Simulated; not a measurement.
# BN: S on a N site, part 2 of 4

What does S on a N site do to the electrons of BN (P6_3mc host)? The defect is relaxed in a supercell and its densities are compared with the perfect crystal's.

DFT PBE, scalar-relativistic, plane waves, PAW. Earlier steps stand in the parts before.

**4. The neutral defect**

The input, input.yaml:

```yaml
crystal:
  lattice:
    - [-3.830909, 2.211777, -4.226855]
    - [3.830909, -2.211777, -4.226855]
    - [-3.830909, -6.63533, 4.226855]
  atoms:
    - { symbol: B, position: [0.6421293681, 0.3079950703, 0.0003934108], spin: 0.2 }
    - { symbol: B, position: [0.1679122673, 0.8336591445, 0.0004073697] }
    - { symbol: B, position: [0.8324408884, 0.0023502586, 0.8327975535] }
    - { symbol: B, position: [0.3355066558, 0.4986414104, 0.832056076] }
    - { symbol: B, position: [0.0007145511, 0.6667006443, 0.6646599082] }
    - { symbol: B, position: [0.4998881412, 0.1665880344, 0.6666235365] }
    - { symbol: B, position: [0.1673060562, 0.3341619851, 0.5004726624] }
    - { symbol: B, position: [0.6672423165, 0.8341083557, 0.5003720088] }
    - { symbol: B, position: [0.3364799525, 0.0024687914, 0.3361774594] }
    - { symbol: B, position: [0.8336864705, 0.5003878152, 0.3341991597] }
    - { symbol: B, position: [0.5038574387, 0.6669950773, 0.1687849632] }
    - { symbol: B, position: [8.40295e-05, 0.1700007491, 0.1680358197] }
    - { symbol: B, position: [0.5829454204, 0.9118311632, 0.0004170831] }
    - { symbol: B, position: [0.1169550951, 0.4040817887, 0.0004150485], spin: 0.2 }
    - { symbol: B, position: [0.7375925521, 0.592401592, 0.810726121], spin: 0.2 }
    - { symbol: B, position: [0.2475927707, 0.0765073905, 0.8301168019] }
    - { symbol: B, position: [0.9175739882, 0.2508952885, 0.6661951787] }
    - { symbol: B, position: [0.4140891378, 0.7516219407, 0.6641550406] }
    - { symbol: B, position: [0.0849517164, 0.9197500868, 0.5036430894] }
    - { symbol: B, position: [0.5817265054, 0.4165317725, 0.4972059136] }
    - { symbol: B, position: [0.2518144181, 0.5851309692, 0.3346501831] }
    - { symbol: B, position: [0.7503717009, 0.0878896194, 0.3366915787] }
    - { symbol: B, position: [0.4179035909, 0.2468053586, 0.170722053] }
    - { symbol: B, position: [0.9273000404, 0.7821364867, 0.190124597], spin: 0.2 }
    - { symbol: S, position: [0.8482420999, 0.5145261246, 0.0004430517], spin: 0.2 }
    - { symbol: "N", position: [0.3520762069, 0.0162191332, 0.000420788] }
    - { symbol: "N", position: [0.0224118616, 0.1821829299, 0.8315707338] }
    - { symbol: "N", position: [0.5146421485, 0.6866138392, 0.828642553] }
    - { symbol: "N", position: [0.1857306412, 0.8512297759, 0.6654386189] }
    - { symbol: "N", position: [0.6838994148, 0.352345715, 0.6612931487] }
    - { symbol: "N", position: [0.3529374567, 0.5203511262, 0.4993069615] }
    - { symbol: "N", position: [0.8540587038, 0.0214658195, 0.5015358331] }
    - { symbol: "N", position: [0.5207172258, 0.186215374, 0.3354030438] }
    - { symbol: "N", position: [0.0230180963, 0.6914749106, 0.3395408099] }
    - { symbol: "N", position: [0.6864211203, 0.8584031989, 0.1722015462] }
    - { symbol: "N", position: [0.1912698026, 0.3510328641, 0.1692679868] }
    - { symbol: "N", position: [0.766494189, 0.0930365278, 0.0004155563] }
    - { symbol: "N", position: [0.2779554774, 0.6027985517, 0.0004145383] }
    - { symbol: "N", position: [0.936349412, 0.7725951893, 0.8296052118] }
    - { symbol: "N", position: [0.4280822646, 0.261691542, 0.8302536437] }
    - { symbol: "N", position: [0.1032349391, 0.4368812894, 0.6667966415] }
    - { symbol: "N", position: [0.6027982971, 0.9374973727, 0.6660823748] }
    - { symbol: "N", position: [0.2706093693, 0.1045998063, 0.5013625021] }
    - { symbol: "N", position: [0.7696625106, 0.6036505472, 0.4994708166] }
    - { symbol: "N", position: [0.4368607075, 0.7705008607, 0.3340406866] }
    - { symbol: "N", position: [0.9371383615, 0.2718331739, 0.3347553774] }
    - { symbol: "N", position: [0.5982477836, 0.4318488563, 0.1705727717] }
    - { symbol: "N", position: [0.1071730067, 0.9434321143, 0.1712384645] }
magnetization:
  spin_polarized: true
basis:
  ecutwfc: 420
  fft_grid_basis: typed
kpoints:
  mp_grid: { grid: [2, 2, 2] }
hamiltonian:
  xc: pbe
  pseudopotentials: { kind: paw }
scf:
  occupations: { method: gaussian, width: 0.05 }
output:
  forces: true
  stress: false
  eigenvalues: true
  bader: true
  write_density: true
  volumetric_format: npy
  populations: true
```

Started as:

```console
> dft run input.yaml --threads 4 --pin off --max-ram 10240MiB --backend cpu --events-out ev --progress --plain --runs-dir out
```

The program printed:

```text
Warning: RAYON_NUM_THREADS=4 ignored (pool sized by the plan → 4); use --threads N
[... 10 set-up lines as earlier in the session ...]
Crystal: 48 atoms, lattice volume = 286.517 Å³
Basis set: ecut = 420 eV, 5613 PW (Γ), exchange–correlation on 90×90×120 points (8 copies of the dense FFT grid, shifted against one another)
Bands: 145, of which v1, the nominal top of the filled ones, is band 97 counted from 1 (96 counted from 0)
[... 2 set-up lines as earlier in the session ...]
Magnetic group: BNS 1.1 (UNI 1), of the structure as read, at distance tolerance 6.6e-5 Å
k-points: 8
[... 8 set-up lines as earlier in the session ...]
Starting moments: Σ|m| = 1 μB on 5 of 48 sites
[... 2 set-up lines as earlier in the session ...]
SCF iter   1: F=—  HF=-13538.967026 eV  |F-HF|=—  |Δ(HF+E_count)|=         —  Δρ=7.15e-2 (↑7.07e-2 ↓7.15e-2)  dr2=4.70e1  dr2_m=2.79e-2  M=0.247 μB ∫|m|=0.318 μB  β_m=0.30  ethr=3.10e-3  ⟨swp⟩=6.0  Hψ=9551  notcnv=0  defer=426
preconditioner: auto → Resta (q_TF=auto, 2.554 Å⁻¹)  ε∞=3.9  [insulator: Δε(μ)=0.080 eV  Ē_g=17.795 eV  σ=0.050 eV  W_gap=0.51  n_scr=78 (ndim 8)  ℏωp=30.5 eV  f_vac=0.000  D(μ)=3.40/eV (n_scr^D=12)  ε∞_Penn≈3.9]
spin=Collinear: Resta preconditioning applied to the charge; magnetization (m = ρ↑ − ρ↓) channel mixes plain (no charge-response kernel on spin).
SCF iter   2: F=—  HF=-13528.863118 eV  |F-HF|=—  |Δ(HF+E_count)|=    1.01e1  Δρ=4.50e-2 (↑4.43e-2 ↓4.50e-2)  dr2=1.76e1  dr2_m=1.67e-2  M=0.166 μB ∫|m|=0.237 μB  β_m=0.30  ethr=3.10e-3  ⟨swp⟩=2.0  Hψ=4170  notcnv=0  defer=643
SCF iter   3: F=—  HF=-13523.898206 eV  |F-HF|=—  |Δ(HF+E_count)|=    4.96e0  Δρ=1.96e-2 (↑1.91e-2 ↓1.96e-2)  dr2=2.51e0  dr2_m=1.27e-2  M=0.022 μB ∫|m|=0.128 μB  β_m=0.30  ethr=3.10e-3  ⟨swp⟩=2.9  Hψ=3428  notcnv=0  defer=643
SCF iter   4: F=—  HF=-13523.397104 eV  |F-HF|=—  |Δ(HF+E_count)|=   5.01e-1  Δρ=3.35e-3 (↑3.35e-3 ↓3.16e-3)  dr2=3.97e-2  dr2_m=6.99e-3  M=0.006 μB ∫|m|=0.096 μB  β_m=0.30  ethr=1.30e-3  ⟨swp⟩=3.0  Hψ=4330  notcnv=0  defer=652
SCF iter   5: F=—  HF=-13523.419054 eV  |F-HF|=—  |Δ(HF+E_count)|=   2.20e-2  Δρ=2.49e-3 (↑2.49e-3 ↓2.31e-3)  dr2=1.93e-2  dr2_m=3.76e-3  M=0.003 μB ∫|m|=0.074 μB  β_m=0.30  ethr=2.06e-5  ⟨swp⟩=1.1  Hψ=1672  notcnv=0  defer=652
SCF iter   6: F=—  HF=-13523.442088 eV  |F-HF|=—  |Δ(HF+E_count)|=   2.30e-2  Δρ=1.03e-3 (↑8.85e-4 ↓1.03e-3)  dr2=1.03e-3  dr2_m=2.02e-3  M=0.003 μB ∫|m|=0.057 μB  β_m=0.30  ethr=9.99e-6  ⟨swp⟩=2.0  Hψ=3336  notcnv=0  defer=652
SCF iter   7: F=—  HF=-13523.443856 eV  |F-HF|=—  |Δ(HF+E_count)|=   1.77e-3  Δρ=7.13e-4 (↑6.40e-4 ↓7.13e-4)  dr2=2.65e-4  dr2_m=1.10e-3  M=0.002 μB ∫|m|=0.044 μB  β_m=0.30  ethr=5.31e-7  ⟨swp⟩=2.1  Hψ=3037  notcnv=0  defer=652
Mixer restart at iter 7: flushing history
spin-set hold released at iteration 7 (site moments contracting): the magnetisation degrees of freedom join the quasi-Newton model from the next iteration; the mixer history was flushed
SCF iter   8: F=—  HF=-13523.444651 eV  |F-HF|=—  |Δ(HF+E_count)|=   7.95e-4  Δρ=5.26e-4 (↑4.78e-4 ↓5.26e-4)  dr2=1.32e-4  dr2_m=6.10e-4  M=0.001 μB ∫|m|=0.034 μB  β_m=0.65  ethr=1.37e-7  ⟨swp⟩=2.2  Hψ=3017  notcnv=0  defer=652
SCF iter   9: F=—  HF=-13523.445717 eV  |F-HF|=—  |Δ(HF+E_count)|=   1.07e-3  Δρ=6.21e-5 (↑6.21e-5 ↓5.43e-5)  dr2=2.50e-6  dr2_m=8.20e-6  M=0.000 μB ∫|m|=0.005 μB  β_m=0.82  ethr=6.82e-8  ⟨swp⟩=2.2  Hψ=3247  notcnv=0  defer=652
SCF iter  10: F=—  HF=-13523.445686 eV  |F-HF|=—  |Δ(HF+E_count)|=   3.11e-5  Δρ=1.74e-5 (↑1.14e-5 ↓1.74e-5)  dr2=6.62e-7  dr2_m=3.58e-7  M=0.000 μB ∫|m|=0.001 μB  β_m=0.86  ethr=1.30e-9  ⟨swp⟩=2.2  Hψ=3876  notcnv=0  defer=652
SCF iter  11: F=—  HF=-13523.445686 eV  |F-HF|=—  |Δ(HF+E_count)|=   3.81e-7  Δρ=4.53e-6 (↑4.53e-6 ↓2.93e-6)  dr2=1.10e-7  dr2_m=7.47e-9  M=-0.000 μB ∫|m|=0.000 μB  β_m=0.77  ethr=3.43e-10  ⟨swp⟩=2.0  Hψ=3214  notcnv=0  defer=652
SCF iter  12: F=—  HF=-13523.445686 eV  |F-HF|=—  |Δ(HF+E_count)|=   2.31e-8  Δρ=6.95e-7 (↑5.73e-7 ↓6.95e-7)  dr2=7.17e-10  dr2_m=8.80e-10  M=-0.000 μB ∫|m|=0.000 μB  β_m=0.88  ethr=5.18e-11  ⟨swp⟩=17.2  Hψ=13437  notcnv=0
SCF iter  13: F=-13523.445686 eV  HF=-13523.445686 eV  |F-HF|=2.36e-11  |Δ(HF+E_count)|=   1.66e-9  Δρ=1.36e-7 (↑1.36e-7 ↓1.31e-7)  dr2=5.07e-11  dr2_m=3.50e-11  M=-0.000 μB ∫|m|=0.000 μB  ethr=1.00e-12  ⟨swp⟩=2.1  Hψ=3929  notcnv=0
SCF 1 converged in 13 iterations: F = -13523.445686 eV  dr2 = 5.07e-11
WARN: the starting moments were not kept: the SCF closed with an absolute magnetisation of 1.6e-5 μB, where they sum to 1 μB in size (5 sites). That is at most 0.1 of that sum. Measured as dr2_m measures the in/out step, that magnetisation stands 6.5e-12 eV from none, at or under the dr2_threshold of 1.0e-7 eV: it is no larger than a step whose dr2_m would equal this threshold. The system may hold no moment; this SCF shows only that its start led to no more than that. To try another start: raise the starting moments (crystal.atoms[].spin, magnetization.per_species, magnetization.initial_magnetization, or on a non-collinear deck that types none of these the spinor_matrix: blocks that start its atoms; where the total moment is fixed, keep their sum and leave initial_magnetization as it is; typed ones take the place of any that the run laid by itself, positive ones on a crystal's lanthanoids without a Hubbard term where scf.initial_density.shell_occupations: [] is typed) or, if the notice of its spin-set hold's release reads "site moments contracting" or "site moments show no strong build", lengthen the hold (scf.mixing.spin_hold: { on: { confirm: 4 } }). Each may lead to a state that holds a moment. A second SCF, from the converged charge density, with the starting moments and any scf.initial_density.shell_occupations laid on it anew, would have followed, and was not run: the deck does not ask for one (magnetization.retry_lost_moments is false, the default). To let it run, set magnetization.retry_lost_moments: true and run the deck again, where that key's refused combinations let it; where memory then withholds it, that run's warning says so.
SCF converged after 13 iterations
Magnetization: -0.0000 μB (96.5000 up, 96.5000 down)
Absolute magnetization: 0.0000 μB (∫|ρ↑−ρ↓|, with the PAW one-centre terms)
Spin contamination: 0.0000 ħ² per cell (⟨S²⟩ above its minimum at these occupations)
Per-site moments (μB) at R_I (Å): [(-9.804630723396709e-8, 0.6384181021078152), (3.17394352274451e-7, 0.6393949628836505), (2.494090379068058e-7, 0.6453868925265206), (2.5423955709311556e-7, 0.6444062724628111), (9.501183446337628e-8, 0.6429783846501095), (1.792462403536506e-7, 0.6436271951390269), (2.5813391417772154e-8, 0.6457324939782293), (2.5876905925095544e-8, 0.6457015247057745), (9.551707125568686e-8, 0.6429639761922936), (1.783648146305043e-7, 0.6436672239083424), (2.5441754580174857e-7, 0.644420953616208), (2.487939517411963e-7, 0.6453933392414573), (2.3404538095783068e-7, 0.6359942051377331), (-1.0575208559122215e-7, 0.6309602527333281), (-9.286657086802638e-8, 0.6315504434583595), (1.509571962255938e-7, 0.6367032424981183), (1.815356121069545e-7, 0.6422681643398076), (8.478622637846727e-8, 0.6399666828496193), (8.278466195405925e-8, 0.6386930176391815), (8.253571366605035e-8, 0.6387099466955456), (1.8120649514727212e-7, 0.6422688845381213), (8.45787758632515e-8, 0.6399941680693493), (1.5082362583272735e-7, 0.6366977954124048), (-9.429065224743003e-8, 0.6315250845660973), (-8.873976427936057e-8, 0.7193903676375709), (-1.3705107053837958e-7, 0.6393949628836505), (-3.0321907931403014e-7, 0.636392863127057), (-3.0170027000346323e-7, 0.6352330834856483), (-5.95910438935752e-8, 0.6367032424981183), (-2.854972283093787e-7, 0.6340403228499019), (-6.899833176288377e-8, 0.6422688845381213), (-6.902311662378107e-8, 0.6422681643398076), (-5.8932501357280647e-8, 0.6366977954124048), (-2.852950017695658e-7, 0.6340475424728351), (-3.018345217934392e-7, 0.6352309025986241), (-3.006732604913383e-7, 0.6364134884661808), (-2.4635538642982336e-7, 0.6359942051377331), (-3.5995126916924966e-7, 0.6309602527333281), (-3.3039268144487274e-7, 0.6315504434583595), (-2.2129532981121698e-7, 0.6373995287896566), (-1.0897590516175368e-7, 0.6469220709594358), (-1.114862956110757e-7, 0.6441997216342431), (-7.126862058698793e-8, 0.6436271951390269), (-7.097730998670051e-8, 0.6436672239083424), (-1.0915576537349837e-7, 0.6469152300811545), (-1.1036484816245417e-7, 0.6442212911496253), (-2.195382318888591e-7, 0.6373999637716021), (-3.300829717679431e-7, 0.6315250845660973)]
Free energy (F): -13523.445686 eV
Harris-Foulkes:  -13523.445686 eV  (|F-HF|=2.36e-11)
Internal energy: -13523.445597 eV  (E = F + TS)
E sigma→0 (E₀):  -13523.445642 eV
Entropy (-TS):   -0.000089 eV (-0.002 meV/atom)
Fermi energy:    16.923553 eV
--- Per-component energies (eV) ---
  E_band       = 685.080053
  E_kinetic    = 4453.458847
  E_local      = -4111.973382  (includes V_loc(G=0)·N_el)
  E_nonlocal   = 1342.970496
  E_hartree    = 1167.620044
  E_xc         = -2286.677087
  E_vxc        = -2809.962231  (∫ρ·V_xc dr)
  E_paw        = -5428.261966  (= ΣΔE_a)
  E_vpaw       = -524.656052  (= ΣTr[D̂ρ^β])
  E_aug_tail   = 0.002328  (compensation charges beyond the density's cutoff)
  E_ewald      = -8660.584877
  E_smearing   = -0.000089  (= −TS)
  E_closure    = -0.000000  (closes the sum)
  Σ components = -13523.445686   (vs F -13523.445686, Δ=0.00e0)
--- Forces (eV/Å), atoms counted from 1 ---
  atom   1  B     -0.00799253     0.00012823    -0.01897923
  atom   2  B     -0.00239446    -0.00155278    -0.00282562
  atom   3  B     -0.00015948    -0.00384890    -0.01358332
  atom   4  B      0.00380381     0.00082047    -0.00582097
  atom   5  B     -0.00083446     0.00035276    -0.00666529
  atom   6  B     -0.00257878    -0.00370823    -0.01380362
  atom   7  B      0.00085462    -0.00440455    -0.00904359
  atom   8  B      0.00283313     0.00443221    -0.01152214
  atom   9  B     -0.00040712     0.00131812    -0.00660474
  atom  10  B      0.00054966     0.00305210    -0.01124028
  atom  11  B      0.00092382    -0.00198330    -0.00925290
  atom  12  B      0.00251690     0.00076866    -0.00866392
  atom  13  B      0.00345298    -0.00354962     0.00648943
  atom  14  B     -0.00773523     0.00336956     0.00665530
  atom  15  B      0.00450315    -0.00096521     0.00349494
  atom  16  B     -0.00156824    -0.00675688     0.00259024
  atom  17  B     -0.00653499    -0.00574865     0.01019162
  atom  18  B     -0.00467247    -0.00249344     0.00902791
  atom  19  B      0.00045921     0.00499699     0.00823613
  atom  20  B     -0.00373592     0.00001077     0.00682069
  atom  21  B      0.00353081     0.00935562     0.01269143
  atom  22  B      0.00207975     0.00517961     0.00935349
  atom  23  B      0.00516256     0.00422309     0.00192547
  atom  24  B      0.00267346    -0.00406471     0.00536794
  atom  25  S     -0.00125571     0.00552399    -0.00479888
  atom  26  N     -0.00228514     0.00280343    -0.00662090
  atom  27  N      0.00762973     0.00444523     0.00574289
  atom  28  N      0.00208973     0.00126586     0.00281150
  atom  29  N      0.00307578     0.00265166    -0.00089886
  atom  30  N      0.00236701     0.00251307     0.00688732
  atom  31  N     -0.00019935    -0.00019939     0.00392477
  atom  32  N      0.00000139    -0.00061053     0.00565499
  atom  33  N     -0.00149404    -0.00463286    -0.00078746
  atom  34  N     -0.00357532    -0.00533970     0.00409649
  atom  35  N      0.00018414    -0.00157333     0.00431173
  atom  36  N      0.00016885    -0.00898125     0.00363544
  atom  37  N     -0.00381297     0.00297449     0.00404427
  atom  38  N     -0.00327480     0.00102994     0.00032115
  atom  39  N      0.00426881     0.00536435     0.00225298
  atom  40  N      0.00415459     0.00569394     0.00670124
  atom  41  N      0.00045857     0.00071869    -0.00492100
  atom  42  N      0.00000095     0.00181119     0.00069439
  atom  43  N      0.00086458     0.00006760    -0.00030948
  atom  44  N      0.00102205    -0.00234123    -0.00073351
  atom  45  N      0.00038587    -0.00229555    -0.00482125
  atom  46  N     -0.00126768    -0.00083906    -0.00204544
  atom  47  N     -0.00182341    -0.00537167     0.00725670
  atom  48  N     -0.00241389    -0.00361019     0.00276058
  max |Σ_I F_I| component: 1.40e-6 eV/Å
--- Band table (eV; the first three rows and the last of 16) ---
[... 4 lines left out ...]
--- Löwdin populations: 48 sites ---
  site symbol       q [e]    m [muB]
     0      B      2.8914    -0.0000
     1      B      2.6986     0.0000
     2      B      2.6928     0.0000
     3      B      2.6916     0.0000
     4      B      2.6845     0.0000
     5      B      2.6893     0.0000
     6      B      2.6838     0.0000
     7      B      2.6838     0.0000
     8      B      2.6845     0.0000
     9      B      2.6893     0.0000
    10      B      2.6916     0.0000
    11      B      2.6928     0.0000
    12      B      2.6861     0.0000
    13      B      2.8972    -0.0000
    14      B      2.8945    -0.0000
    15      B      2.6941     0.0000
    16      B      2.6830     0.0000
    17      B      2.6892     0.0000
    18      B      2.6876     0.0000
    19      B      2.6876     0.0000
    20      B      2.6830     0.0000
    21      B      2.6892     0.0000
    22      B      2.6941     0.0000
    23      B      2.8945    -0.0000
    24      S      5.1514    -0.0000
    25      N      5.2980    -0.0000
    26      N      5.2823    -0.0000
    27      N      5.2819    -0.0000
    28      N      5.2838    -0.0000
    29      N      5.2826    -0.0000
    30      N      5.2888    -0.0000
    31      N      5.2888    -0.0000
    32      N      5.2838    -0.0000
    33      N      5.2826    -0.0000
    34      N      5.2819    -0.0000
    35      N      5.2823    -0.0000
    36      N      5.2865    -0.0000
    37      N      5.2783    -0.0000
    38      N      5.2812    -0.0000
    39      N      5.2843    -0.0000
    40      N      5.2902    -0.0000
    41      N      5.2876    -0.0000
    42      N      5.2888    -0.0000
    43      N      5.2888    -0.0000
    44      N      5.2902    -0.0000
    45      N      5.2876    -0.0000
    46      N      5.2843    -0.0000
    47      N      5.2812    -0.0000
  spilling = 0.004811 (of n_electrons = 193.000000)
--- Bader charges: 48 sites ---
  site symbol  charge [e]  shift [e]    m [muB]
     0      B      2.0956     0.0003     0.0000
     1      B      2.1365     0.0002     0.0000
     2      B      2.1550     0.0003     0.0000
     3      B      2.1565     0.0003     0.0000
     4      B      2.1646     0.0003     0.0000
     5      B      2.1574     0.0003     0.0000
     6      B      2.1598     0.0003     0.0000
     7      B      2.1597     0.0003     0.0000
     8      B      2.1646     0.0003     0.0000
     9      B      2.1574     0.0003     0.0000
    10      B      2.1565     0.0003     0.0000
    11      B      2.1550     0.0003     0.0000
    12      B      2.1625     0.0003     0.0000
    13      B      2.0592     0.0001     0.0000
    14      B      2.0669     0.0000     0.0000
    15      B      2.1649     0.0003     0.0000
    16      B      2.1604     0.0003     0.0000
    17      B      2.1614     0.0003     0.0000
    18      B      2.1647     0.0003     0.0000
    19      B      2.1646     0.0003     0.0000
    20      B      2.1604     0.0003     0.0000
    21      B      2.1614     0.0003     0.0000
    22      B      2.1650     0.0003     0.0000
    23      B      2.0669     0.0000     0.0000
    24      S     -1.4934     0.0009     0.0000
    25      N     -2.1650     0.0002     0.0000
    26      N     -2.1742     0.0003     0.0000
    27      N     -2.1766     0.0003     0.0000
    28      N     -2.1916     0.0003     0.0000
    29      N     -2.1673     0.0003     0.0000
    30      N     -2.1685     0.0003     0.0000
    31      N     -2.1685     0.0003     0.0000
    32      N     -2.1916     0.0003     0.0000
    33      N     -2.1673     0.0003     0.0000
    34      N     -2.1766     0.0003     0.0000
    35      N     -2.1743     0.0003     0.0000
    36      N     -2.1765     0.0003     0.0000
    37      N     -2.1817     0.0003     0.0000
    38      N     -2.1683     0.0003     0.0000
    39      N     -2.1775     0.0003     0.0000
    40      N     -2.1657     0.0003     0.0000
    41      N     -2.1740     0.0003     0.0000
    42      N     -2.1665     0.0003     0.0000
    43      N     -2.1664     0.0003     0.0000
    44      N     -2.1658     0.0003     0.0000
    45      N     -2.1739     0.0003     0.0000
    46      N     -2.1774     0.0003     0.0000
    47      N     -2.1683     0.0003     0.0000
  estimated error of the sums over rays = 4.9e-4 e
```

It took 1.7 min on 4 threads of AMD EPYC 9R45 (Zen 5), shared host; peak memory 1.5 GiB.

Density of the defect cell less that of the perfect one in a lattice plane of the grid's cell (edges 6.12 and 6.12 Å, at 0.000 of the third edge), which holds B and S and N.

Values in e/Å³, 12 rows by 12 columns:
```
-0.01 -0.01  0.02  0.10  0.17  0.08  0.02  0.01  0.07  0.08  0.03  0.00
-0.02 -0.02  0.00  0.03  0.03  0.02  0.02 -0.02  0.00  0.00  0.01 -0.01
 0.00 -0.01 -0.05 -0.04  0.01  0.01  0.00  0.00 -0.01  0.00  0.02  0.01
 0.03 -0.01 -0.15 -0.15  0.13  0.06  0.01  0.01  0.03  0.09  0.05  0.03
 0.05 -0.03 -0.24 -0.02  0.22  0.09  0.02  0.04  0.12  0.05 -1.80 -1.00
 0.04  0.02  0.00  0.18  0.11  0.03  0.01  0.03  0.16 -0.28 -3.48 -1.92
 0.10  0.22  0.01  0.17  0.05  0.01  0.00 -0.01  0.17  0.20 -0.39 -0.04
 0.00  0.00  0.15  0.10  0.03  0.02  0.07 -0.01  0.20  0.13  0.12  0.08
-0.01  0.02  0.06  0.03  0.01  0.01  0.08  0.14 -0.02 -0.20 -0.10 -0.02
 0.00  0.01  0.01 -0.01 -0.06 -0.04  0.02  0.10  0.12 -0.34 -0.38 -0.07
 0.00  0.01  0.00 -0.01 -0.12 -0.16 -0.03  0.02  0.16  0.07 -0.06 -0.04
 0.00  0.00  0.02  0.09  0.03 -0.04 -0.06  0.01  0.18  0.45  0.16  0.01
```
Columns run along the first of these edges and rows up along the second, over one cell in 12 and 12 even steps from the bottom left corner. Atoms in the plane (fractional): B at (0.64, 0.31), B at (0.17, 0.83), B at (0.58, 0.91), B at (0.12, 0.40), S at (0.85, 0.51), N at (0.35, 0.02), N at (0.77, 0.09), N at (0.28, 0.60).

[end of part 2 of 4]
